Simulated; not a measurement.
# Cr: pressure against volume, part 3 of 4

Aim: scale the cell of Cr up and down at fixed shape and fractional positions, and get the equilibrium volume and bulk modulus with LAPW, PAW and all-electron datasets made for the crystal.

DFT PBE; a database cell (COD). «Crystal datasets» are all-electron PAW datasets made for this crystal. The steps go on from the part before.

## Step 17: Volume × 1.01, PAW

Input file input.yaml:

```yaml
crystal:
  lattice:
    - [-1.4467405668, 1.4467405668, 1.4467405668]
    - [1.4467405668, -1.4467405668, 1.4467405668]
    - [1.4467405668, 1.4467405668, -1.4467405668]
  atoms:
    - { symbol: Cr, position: [0.0, 0.0, 0.0], spin: 3.0 }
magnetization:
  spin_polarized: true
kpoints:
  mp_grid: { grid: [18, 18, 18] }
scf:
  occupations: { method: fermi_dirac, width: 0.08 }
hamiltonian:
  xc: pbe
  pseudopotentials: { kind: paw }
output:
  forces: true
  stress: true
  eigenvalues: true
  efg: { contact_densities: true }
  write_density: true
  write_potential: true
  elf: true
  volumetric_format: npy
```

The run is started by

```console
$ dft run input.yaml --threads 1 --pin off --max-ram 3072MiB --backend cpu --events-out ev --progress --plain --runs-dir out
```

What it wrote, shortened:

```text
[...]
Pseudopotentials: kind: paw
Pseudopotential: Cr, paw, valence charge 14, recommended cutoff 420 eV (normal)
Functional definition: PBE
[...]
Crystal: 1 atoms, lattice volume = 12.112 Å³
Basis set: ecut = 420 eV, 225 PW (Γ), exchange–correlation on 36×36×36 points (8 copies of the dense FFT grid, shifted against one another)
Bands: 13, of which v1, the nominal top of the filled ones, is band 7 counted from 1 (6 counted from 0)
Symmetry: 48 space group operations
Space group: Im-3m (ITA 229), of the structure as read, at distance tolerance 2.3e-5 Å
[...]
WARN: the starting moments were not kept: the SCF closed with an absolute magnetisation of 1.0e-6 μB, where they sum to 3 μB in size (1 site). That is at most 0.1 of that sum. Measured as dr2_m measures the in/out step, that magnetisation stands 6.2e-13 eV from none, at or under the [...]
        0.000000       0.000000     -10.929478
  P = ⅓ Tr σ = -10.9295 GPa (-109.295 kbar)
--- PAW observables at the nuclei: V_zz in 10²¹ V/m², potentials from the cell's mean, atoms counted from 1 ---
  atom   1  Cr V_zz =    -0.000000   η = 0.0000   by run symmetry: forbidden
            electrostatic potential = -2866.113101 V   contact ρ = 76335.630362 e/Å³   contact ρ_s (e/Å³): all electrons -0.000002, valence -0.000000
--- Band table (eV; the first three rows and the last of 390) ---
  k-point 0 ↑: bands = ["-53.4894", "-24.3427", "-24.3427", "-24.3427", "10.6674", "17.5394", "17.5394", "17.5394", "19.4841", "19.4841", "40.3005", "40.3005", "40.3005"]
[...]
```

It took 6.2 s on 1 thread of Arm Neoverse V2, shared host; peak memory 0.36 GiB.

This run gives: pressure -10.93 GPa; no gap; the start moments died away.

## Step 18: Volume × 1.01, crystal datasets

Changes to input.yaml since step 17:

```diff
@@ -15,3 +15,3 @@
   xc: pbe
-  pseudopotentials: { kind: paw }
+  pseudopotentials: { kind: all_electron, datasets: crystal }
 output:
@@ -21,5 +21 @@
   efg: { contact_densities: true }
-  write_density: true
-  write_potential: true
-  elf: true
-  volumetric_format: npy
```

The run is started by

```console
$ dft run input.yaml --threads 1 --pin off --max-ram 3072MiB --backend cpu --events-out ev --progress --plain --runs-dir out
```

What it wrote, shortened:

```text
[...]
[... 3 set-up lines as earlier in the session ...]
[...]
a search for the magnetic state begins, with frozen cores and fixed partial waves. It gives no result and prints no iterations
the search for the magnetic state of this step took 9 SCF iterations with frozen cores. It stayed in its first state, in which the spheres begin
Crystal: 1 atoms, lattice volume = 12.112 Å³
[...]
WARN: the starting moments were not kept: the SCF closed with an absolute magnetisation of 1.0e-8 μB, where they sum to 3 μB in size (1 site). That is at most 0.1 of that sum. Measured as dr2_m measures the in/out step, that magnetisation stands 7.9e-17 eV from none, at or under the [...]
       -0.000000     -11.034553      -0.000000
        0.000000       0.000000     -11.034553
  P = ⅓ Tr σ = -11.0346 GPa (-110.346 kbar)
--- PAW observables at the nuclei: V_zz in 10²¹ V/m², potentials from the cell's mean, atoms counted from 1 ---
  atom   1  Cr V_zz =    +0.000000   η = 0.0000   by run symmetry: forbidden
            electrostatic potential = -2865.906296 V   contact ρ = 76390.855624 e/Å³   contact ρ_s (e/Å³): all electrons +0.000000, valence +0.000000
--- Band table (eV; the first three rows and the last of 390) ---
  k-point 0 ↑: bands = ["-53.0013", "-23.8403", "-23.8403", "-23.8403", "11.1718", "18.0459", "18.0459", "18.0459", "19.9905", "19.9905", "40.8029"]
[...]
```

Wall time 16 s (1 thread of Arm Neoverse V2, shared host); peak memory 0.53 GiB.

This run gives: pressure -11.03 GPa; no gap; the start moments died away.

## Step 19: Volume × 1.02, LAPW

Input file input.yaml:

```yaml
crystal:
  lattice:
    - [-1.451499616, 1.451499616, 1.451499616]
    - [1.451499616, -1.451499616, 1.451499616]
    - [1.451499616, 1.451499616, -1.451499616]
  atoms:
    - { symbol: Cr, position: [0.0, 0.0, 0.0], spin: 3.0 }
magnetization:
  spin_polarized: true
kpoints:
  mp_grid: { grid: [18, 18, 18] }
  band_path:
    path:
      - [0.0, 0.0, 0.0]
      - [0.5, -0.5, 0.5]
      - [0.0, 0.0, 0.5]
      - [0.0, 0.0, 0.0]
      - [0.25, 0.25, 0.25]
      - [0.5, -0.5, 0.5]
      - [0.25, 0.25, 0.25]
      - [0.0, 0.0, 0.5]
    npoints: 5
scf:
  occupations: { method: fermi_dirac, width: 0.08 }
hamiltonian:
  xc: pbe
  pseudopotentials: { kind: all_electron, lapw: { basis_error: 0.001 } }
output:
  forces: true
  stress: true
  eigenvalues: true
```

The run is started by

```console
$ dft run input.yaml --threads 1 --pin off --max-ram 3072MiB --backend cpu --events-out ev --progress --plain --runs-dir out
```

What it wrote, shortened:

```text
LAPW: plane waves up to 8.799 Å⁻¹, error target 1.0e-3 eV per atom; small_component_spin mean_spin; Cr in spheres of 1.257 Å, 14 of its electrons in bands, Dirac shells []
[...]
[... 3 set-up lines as earlier in the session ...]
[...]
Crystal: 1 atoms, lattice volume = 12.232 Å³
Basis set: ecut = 294.99828463746604 eV, 141 PW (Γ), exchange–correlation at level 2
Bands: 13, of which v1, the nominal top of the filled ones, is band 7 counted from 1 (6 counted from 0)
[...]
WARN: the starting moments were not kept: the SCF closed with an absolute magnetisation of 5.0e-8 μB, where they sum to 3 μB in size (1 site). That is at most 0.1 of that sum. Measured as dr2_m measures the in/out step, that magnetisation stands 4.1e-16 eV from none, at or under the [...]
E sigma→0 (E₀):  -28595.760473 eV
Entropy (-TS):   -0.017269 eV (-17.269 meV/atom)
Fermi energy:    18.683529 eV
[...]
--- Forces (eV/Å), atoms counted from 1 ---
  atom   1  Cr     0.00000000    -0.00000000    -0.00000000
[...]
--- Stress (GPa, compression-positive) ---
      -13.058353       0.000000      -0.000000
        0.000000     -13.058353       0.000000
       -0.000000       0.000000     -13.058353
  P = ⅓ Tr σ = -13.0584 GPa (-130.584 kbar)
--- Band table (eV; the first three rows and the last of 390) ---
  k-point 0 ↑: bands = ["-53.2167", "-24.0700", "-24.0700", "-24.0700", "10.9911", "17.8395", "17.8395", "17.8395", "19.7595", "19.7595", "40.5074", "40.5074", "40.5074"]
[...]
```

Wall time 26 s (1 thread of Arm Neoverse V2, shared host); peak memory 0.43 GiB.

Read from it: pressure -13.06 GPa; no gap; the start moments died away.

## Step 20: Volume × 1.02, LAPW

Changes to input.yaml since step 19:

```diff
@@ -11,13 +11,2 @@
   mp_grid: { grid: [18, 18, 18] }
-  band_path:
-    path:
-      - [0.0, 0.0, 0.0]
-      - [0.5, -0.5, 0.5]
-      - [0.0, 0.0, 0.5]
-      - [0.0, 0.0, 0.0]
-      - [0.25, 0.25, 0.25]
-      - [0.5, -0.5, 0.5]
-      - [0.25, 0.25, 0.25]
-      - [0.0, 0.0, 0.5]
-    npoints: 5
 scf:
```

The run is started by

```console
$ dft run input.yaml --threads 1 --pin off --max-ram 3072MiB --backend cpu --events-out ev --progress --plain --runs-dir out
```

What it wrote, shortened:

```text
LAPW: plane waves up to 8.799 Å⁻¹, error target 1.0e-3 eV per atom; small_component_spin mean_spin; Cr in spheres of 1.257 Å, 14 of its electrons in bands, Dirac shells []
[...]
[... 3 set-up lines as earlier in the session ...]
[...]
Crystal: 1 atoms, lattice volume = 12.232 Å³
Basis set: ecut = 294.99828463746604 eV, 141 PW (Γ), exchange–correlation at level 2
Bands: 13, of which v1, the nominal top of the filled ones, is band 7 counted from 1 (6 counted from 0)
[...]
WARN: the starting moments were not kept: the SCF closed with an absolute magnetisation of 5.0e-8 μB, where they sum to 3 μB in size (1 site). That is at most 0.1 of that sum. Measured as dr2_m measures the in/out step, that magnetisation stands 4.1e-16 eV from none, at or under the [...]
E sigma→0 (E₀):  -28595.760473 eV
Entropy (-TS):   -0.017269 eV (-17.269 meV/atom)
Fermi energy:    18.683529 eV
[...]
--- Forces (eV/Å), atoms counted from 1 ---
  atom   1  Cr     0.00000000    -0.00000000    -0.00000000
[...]
--- Stress (GPa, compression-positive) ---
      -13.058353       0.000000      -0.000000
        0.000000     -13.058353       0.000000
       -0.000000       0.000000     -13.058353
  P = ⅓ Tr σ = -13.0584 GPa (-130.584 kbar)
--- Band table (eV; the first three rows and the last of 390) ---
  k-point 0 ↑: bands = ["-53.2167", "-24.0700", "-24.0700", "-24.0700", "10.9911", "17.8395", "17.8395", "17.8395", "19.7595", "19.7595", "40.5074", "40.5074", "40.5074"]
[...]
```

It took 27 s on 1 thread of Arm Neoverse V2, shared host; peak memory 0.42 GiB.

Result: pressure -13.06 GPa; no gap; the start moments died away.

## Step 21: Volume × 1.02, PAW

Changes to input.yaml since step 20:

```diff
@@ -15,3 +15,3 @@
   xc: pbe
-  pseudopotentials: { kind: all_electron, lapw: { basis_error: 0.001 } }
+  pseudopotentials: { kind: paw }
 output:
@@ -20 +20,6 @@
   eigenvalues: true
+  efg: { contact_densities: true }
+  write_density: true
+  write_potential: true
+  elf: true
+  volumetric_format: npy
```

The run is started by

```console
$ dft run input.yaml --threads 1 --pin off --max-ram 3072MiB --backend cpu --events-out ev --progress --plain --runs-dir out
```

What it wrote, shortened:

```text
[...]
[... 3 set-up lines as earlier in the session ...]
[...]
Crystal: 1 atoms, lattice volume = 12.232 Å³
Basis set: ecut = 420 eV, 225 PW (Γ), exchange–correlation on 36×36×36 points (8 copies of the dense FFT grid, shifted against one another)
Bands: 13, of which v1, the nominal top of the filled ones, is band 7 counted from 1 (6 counted from 0)
[... 2 set-up lines as earlier in the session ...]
[...]
WARN: the starting moments were not kept: the SCF closed with an absolute magnetisation of 1.2e-6 μB, where they sum to 3 μB in size (1 site). That is at most 0.1 of that sum. Measured as dr2_m measures the in/out step, that magnetisation stands 9.0e-13 eV from none, at or under the [...]
        0.000000      -0.000000     -12.951409
  P = ⅓ Tr σ = -12.9514 GPa (-129.514 kbar)
--- PAW observables at the nuclei: V_zz in 10²¹ V/m², potentials from the cell's mean, atoms counted from 1 ---
  atom   1  Cr V_zz =    -0.000000   η = 0.0000   by run symmetry: forbidden
            electrostatic potential = -2865.877624 V   contact ρ = 76335.382138 e/Å³   contact ρ_s (e/Å³): all electrons -0.000002, valence -0.000000
--- Band table (eV; the first three rows and the last of 390) ---
  k-point 0 ↑: bands = ["-53.6996", "-24.5673", "-24.5673", "-24.5673", "10.4919", "17.3384", "17.3384", "17.3384", "19.2585", "19.2585", "40.0101", "40.0101", "40.0101"]
[...]
```

Wall time 6.3 s (1 thread of Arm Neoverse V2, shared host); peak memory 0.36 GiB.

This run gives: pressure -12.95 GPa; no gap; the start moments died away.

## Step 22: Volume × 1.02, crystal datasets

Changes to input.yaml since step 21:

```diff
@@ -15,3 +15,3 @@
   xc: pbe
-  pseudopotentials: { kind: paw }
+  pseudopotentials: { kind: all_electron, datasets: crystal }
 output:
@@ -21,5 +21 @@
   efg: { contact_densities: true }
-  write_density: true
-  write_potential: true
-  elf: true
-  volumetric_format: npy
```

The run is started by

```console
$ dft run input.yaml --threads 1 --pin off --max-ram 3072MiB --backend cpu --events-out ev --progress --plain --runs-dir out
```

What it wrote, shortened:

```text
[...]
[... 3 set-up lines as earlier in the session ...]
[...]
a search for the magnetic state begins, with frozen cores and fixed partial waves. It gives no result and prints no iterations
the search for the magnetic state of this step took 9 SCF iterations with frozen cores. It stayed in its first state, in which the spheres begin
Crystal: 1 atoms, lattice volume = 12.232 Å³
[...]
WARN: the starting moments were not kept: the SCF closed with an absolute magnetisation of 1.3e-8 μB, where they sum to 3 μB in size (1 site). That is at most 0.1 of that sum. Measured as dr2_m measures the in/out step, that magnetisation stands 9.5e-17 eV from none, at or under the [...]
       -0.000000     -13.053754       0.000000
        0.000000      -0.000000     -13.053754
  P = ⅓ Tr σ = -13.0538 GPa (-130.538 kbar)
--- PAW observables at the nuclei: V_zz in 10²¹ V/m², potentials from the cell's mean, atoms counted from 1 ---
  atom   1  Cr V_zz =    -0.000000   η = 0.0000   by run symmetry: forbidden
            electrostatic potential = -2865.670894 V   contact ρ = 76390.605961 e/Å³   contact ρ_s (e/Å³): all electrons -0.000000, valence +0.000000
--- Band table (eV; the first three rows and the last of 390) ---
  k-point 0 ↑: bands = ["-53.2168", "-24.0701", "-24.0701", "-24.0701", "10.9911", "17.8395", "17.8395", "17.8395", "19.7595", "19.7595", "40.5072"]
[...]
```

Run time: 16 s. Hardware: 1 thread of Arm Neoverse V2, shared host; peak memory 0.53 GiB.

This run gives: pressure -13.05 GPa; no gap; the start moments died away.

## Step 23: Volume × 1.04, LAPW

Input file input.yaml:

```yaml
crystal:
  lattice:
    - [-1.4609252023, 1.4609252023, 1.4609252023]
    - [1.4609252023, -1.4609252023, 1.4609252023]
    - [1.4609252023, 1.4609252023, -1.4609252023]
  atoms:
    - { symbol: Cr, position: [0.0, 0.0, 0.0], spin: 3.0 }
magnetization:
  spin_polarized: true
kpoints:
  mp_grid: { grid: [18, 18, 18] }
  band_path:
    path:
      - [0.0, 0.0, 0.0]
      - [0.5, -0.5, 0.5]
      - [0.0, 0.0, 0.5]
      - [0.0, 0.0, 0.0]
      - [0.25, 0.25, 0.25]
      - [0.5, -0.5, 0.5]
      - [0.25, 0.25, 0.25]
      - [0.0, 0.0, 0.5]
    npoints: 5
scf:
  occupations: { method: fermi_dirac, width: 0.08 }
hamiltonian:
  xc: pbe
  pseudopotentials: { kind: all_electron, lapw: { basis_error: 0.001 } }
output:
  forces: true
  stress: true
  eigenvalues: true
```

The run is started by

```console
$ dft run input.yaml --threads 1 --pin off --max-ram 3072MiB --backend cpu --events-out ev --progress --plain --runs-dir out
```

What it wrote, shortened:

```text
LAPW: plane waves up to 8.740 Å⁻¹, error target 1.0e-3 eV per atom; small_component_spin mean_spin; Cr in spheres of 1.265 Å, 14 of its electrons in bands, Dirac shells []
[...]
[... 3 set-up lines as earlier in the session ...]
[...]
Crystal: 1 atoms, lattice volume = 12.472 Å³
Basis set: ecut = 291.0058690962671 eV, 141 PW (Γ), exchange–correlation at level 2
Bands: 13, of which v1, the nominal top of the filled ones, is band 7 counted from 1 (6 counted from 0)
[...]
WARN: the starting moments were not kept: the SCF closed with an absolute magnetisation of 4.8e-8 μB, where they sum to 3 μB in size (1 site). That is at most 0.1 of that sum. Measured as dr2_m measures the in/out step, that magnetisation stands 3.4e-16 eV from none, at or under the [...]
E sigma→0 (E₀):  -28595.737954 eV
Entropy (-TS):   -0.017532 eV (-17.532 meV/atom)
Fermi energy:    18.258153 eV
[...]
--- Forces (eV/Å), atoms counted from 1 ---
  atom   1  Cr     0.00000000    -0.00000000     0.00000000
[...]
--- Stress (GPa, compression-positive) ---
      -16.778905      -0.000000       0.000000
       -0.000000     -16.778905       0.000000
        0.000000       0.000000     -16.778905
  P = ⅓ Tr σ = -16.7789 GPa (-167.789 kbar)
--- Band table (eV; the first three rows and the last of 390) ---
  k-point 0 ↑: bands = ["-53.6360", "-24.5164", "-24.5164", "-24.5164", "10.6415", "17.4381", "17.4381", "17.4381", "19.3104", "19.3104", "39.9303", "39.9303", "39.9303"]
[...]
```

It took 27 s on 1 thread of Arm Neoverse V2, shared host; peak memory 0.43 GiB.

Read from it: pressure -16.78 GPa; no gap; the start moments died away.

## Step 24: Volume × 1.04, LAPW

Changes to input.yaml since step 23:

```diff
@@ -11,13 +11,2 @@
   mp_grid: { grid: [18, 18, 18] }
-  band_path:
-    path:
-      - [0.0, 0.0, 0.0]
-      - [0.5, -0.5, 0.5]
-      - [0.0, 0.0, 0.5]
-      - [0.0, 0.0, 0.0]
-      - [0.25, 0.25, 0.25]
-      - [0.5, -0.5, 0.5]
-      - [0.25, 0.25, 0.25]
-      - [0.0, 0.0, 0.5]
-    npoints: 5
 scf:
```

The run is started by

```console
$ dft run input.yaml --threads 1 --pin off --max-ram 3072MiB --backend cpu --events-out ev --progress --plain --runs-dir out
```

What it wrote, shortened:

```text
LAPW: plane waves up to 8.740 Å⁻¹, error target 1.0e-3 eV per atom; small_component_spin mean_spin; Cr in spheres of 1.265 Å, 14 of its electrons in bands, Dirac shells []
[...]
[... 3 set-up lines as earlier in the session ...]
[...]
Crystal: 1 atoms, lattice volume = 12.472 Å³
Basis set: ecut = 291.0058690962671 eV, 141 PW (Γ), exchange–correlation at level 2
Bands: 13, of which v1, the nominal top of the filled ones, is band 7 counted from 1 (6 counted from 0)
[...]
WARN: the starting moments were not kept: the SCF closed with an absolute magnetisation of 4.8e-8 μB, where they sum to 3 μB in size (1 site). That is at most 0.1 of that sum. Measured as dr2_m measures the in/out step, that magnetisation stands 3.4e-16 eV from none, at or under the [...]
E sigma→0 (E₀):  -28595.737954 eV
Entropy (-TS):   -0.017532 eV (-17.532 meV/atom)
Fermi energy:    18.258153 eV
[...]
--- Forces (eV/Å), atoms counted from 1 ---
  atom   1  Cr     0.00000000    -0.00000000     0.00000000
[...]
--- Stress (GPa, compression-positive) ---
      -16.778905      -0.000000       0.000000
       -0.000000     -16.778905       0.000000
        0.000000       0.000000     -16.778905
  P = ⅓ Tr σ = -16.7789 GPa (-167.789 kbar)
--- Band table (eV; the first three rows and the last of 390) ---
  k-point 0 ↑: bands = ["-53.6360", "-24.5164", "-24.5164", "-24.5164", "10.6415", "17.4381", "17.4381", "17.4381", "19.3104", "19.3104", "39.9303", "39.9303", "39.9303"]
[...]
```

It took 25 s on 1 thread of Arm Neoverse V2, shared host; peak memory 0.43 GiB.

Read from it: pressure -16.78 GPa; no gap; the start moments died away.

(Part 3 of 4 ends here.)
